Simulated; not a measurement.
# ZnCu (Pm-3m): scan of the axial ratio at fixed volume, by script

Which axial ratio does ZnCu (Pm-3m) prefer at fixed volume? The task is a scan of the axial ratio at fixed volume, for ZnCu (Pm-3m).

Program: the Python package of the program. Level of theory: DFT r2SCAN, plane waves, PAW. These are calculated values, not measurements.

### 1 The system

It takes space group Pm-3m (No. 221, cubic). Conventional cell: a = 2.945 Å, b = 2.945 Å, c = 2.945 Å, α = 90.00°, β = 90.00°, γ = 90.00°. Around Zn (site symmetry m-3m) lie 8 Cu at 2.55 Å. Around Cu (site symmetry m-3m) lie 8 Zn at 2.55 Å.

No structure file is read: the coordinates are typed or built in the script.

### 2 Script

File ca_zncu.py:

```python
'''c/a scan of ZnCu at constant volume.'''

import argparse

import dft
import numpy as np
from tabulate import tabulate

parser = argparse.ArgumentParser(description='c/a scan of ZnCu at constant volume.')
parser.add_argument('--mesh', type=int, nargs=3, required=True, help='k-point sampling')
args = parser.parse_args()

VECTORS = np.array([
    [2.945, 0.0, 0.0],
    [0.0, 2.945, 0.0],
    [0.0, 0.0, 2.945],
])
SITES = [
    ('Zn', (0.5, 0.5, 0.5)),
    ('Cu', (0.0, 0.0, 0.0)),
]


def crystal_on(cell):
    crystal = dft.Crystal(lattice=dft.Lattice.of(cell))
    for symbol, position in SITES:
        crystal = crystal.atom(symbol, position)
    return crystal

# stretch z by the ratio to the power 2/3 and shrink x and y to keep the volume
values = np.linspace(0.94, 1.06, 7)
energies = []
for ratio in values:
    cell = VECTORS * np.array([ratio ** (-1 / 3), ratio ** (-1 / 3), ratio ** (2 / 3)])
    model = (
        crystal_on(cell).calculation()
        .occupations(dft.OccupationsMethod.FERMI_DIRAC)
        .functional(dft.Functional.R2SCAN)
        .basis(21 * dft.Ha)
        .kpoints(*args.mesh)
    )
    energies.append(model.run(threads=1).report['free_energy_ev'] / len(SITES))
    print(f'ratio {ratio:.3f}  F = {energies[-1]:.5f} eV/atom')
energies = np.array(energies)

print(tabulate(zip(values, 1000 * (energies - energies.min())), headers=['ratio', 'dE (meV/atom)'], floatfmt='.3f'))
best = int(np.argmin(energies))
if 0 < best < len(values) - 1:
    a, b, _ = np.polyfit(values[best - 1 : best + 2], energies[best - 1 : best + 2], 2)
    print(f'minimum at {-b / (2 * a):.4f} times the starting ratio')
else:
    print('the minimum lies at or beyond the end of the scan')
```

### 3 The calls as engine input

The package turns the script's settings into the engine's input (first run):

```yaml
crystal:
  lattice:
    - [3.0063717459831065, 0.0, 0.0]
    - [0.0, 3.0063717459831065, 0.0]
    - [0.0, 0.0, 2.82598944122412]
  atoms:
    - { symbol: Zn, position: [0.5, 0.5, 0.5] }
    - { symbol: Cu, position: [0.0, 0.0, 0.0] }
basis:
  ecutwfc: 571.4391111657479
kpoints:
  mp_grid:
    grid: [11, 11, 11]
hamiltonian:
  xc: r2scan
scf:
  occupations:
    method: fermi_dirac
```

### 4 Running it

Run with:

```sh
> python ca_zncu.py --mesh 11 11 11
```

Output:

```text
ratio 0.940  F = -4978.56049 eV/atom
ratio 0.960  F = -4978.56356 eV/atom
ratio 0.980  F = -4978.56540 eV/atom
ratio 1.000  F = -4978.56602 eV/atom
ratio 1.020  F = -4978.56539 eV/atom
ratio 1.040  F = -4978.56371 eV/atom
ratio 1.060  F = -4978.56190 eV/atom
  ratio    dE (meV/atom)
-------  ---------------
  0.940            5.526
  0.960            2.463
  0.980            0.620
  1.000            0.000
  1.020            0.633
  1.040            2.308
  1.060            4.120
minimum at 0.9999 times the starting ratio
```

Wall time 46 s (1 thread of Intel Xeon Platinum 8259CL at 2.50GHz (Skylake/Cascade Lake), shared host); peak memory 0.51 GiB.

### 5 Inputs of later runs

The engine's inputs for some of the other runs:

Run 2, against run 1:

```diff
@@ -3,3 +3,3 @@
-    - [3.0063717459831065, 0.0, 0.0]
-    - [0.0, 3.0063717459831065, 0.0]
-    - [0.0, 0.0, 2.82598944122412]
+    - [2.9853474794939436, 0.0, 0.0]
+    - [0.0, 2.9853474794939436, 0.0]
+    - [0.0, 0.0, 2.865933580314186]
```

Run 6, against run 1:

```diff
@@ -3,3 +3,3 @@
-    - [3.0063717459831065, 0.0, 0.0]
-    - [0.0, 3.0063717459831065, 0.0]
-    - [0.0, 0.0, 2.82598944122412]
+    - [2.9067489171947707, 0.0, 0.0]
+    - [0.0, 2.9067489171947707, 0.0]
+    - [0.0, 0.0, 3.0230188738825614]
```

Run 7, against run 1:

```diff
@@ -3,3 +3,3 @@
-    - [3.0063717459831065, 0.0, 0.0]
-    - [0.0, 3.0063717459831065, 0.0]
-    - [0.0, 0.0, 2.82598944122412]
+    - [2.8883512792667596, 0.0, 0.0]
+    - [0.0, 2.8883512792667596, 0.0]
+    - [0.0, 0.0, 3.061652356022765]
```

### 6 The engine's runs

From the records of these 7 runs:

| run | c/a | energy from run 4 (meV/atom) | SCF cycles | CPU time (s) |
| --- | --- | --- | --- | --- |
| 1 | 0.9400 | 5.53 | 8 | 7.2 |
| 2 | 0.9600 | 2.46 | 8 | 6.7 |
| 3 | 0.9800 | 0.62 | 8 | 6.7 |
| 4 | 1.0000 | 0.00 | 8 | 3.2 |
| 5 | 1.0200 | 0.63 | 8 | 6.7 |
| 6 | 1.0400 | 2.31 | 8 | 6.7 |
| 7 | 1.0600 | 4.12 | 8 | 6.8 |

Energies are free energies F = E - TS of the smeared occupations. 

### 7 Results

```
                           quantity          value
best axial ratio, against the start         0.9999
                      runs compared              7
                    range of energy  5.53 meV/atom
                  lowest point, c/a         1.0000
```

In words: The curve has its lowest point inside the range, at 1.0000. The ends stand 5.53 and 4.12 meV/atom above it. Notes:
- The ratio is c/a at fixed volume, with fractional positions held, so the curve is too stiff where atoms have free coordinates. Where the curve spans only a few meV an atom, the mesh's noise shapes it; in a cubic cell symmetry fixes an extremum at 1.
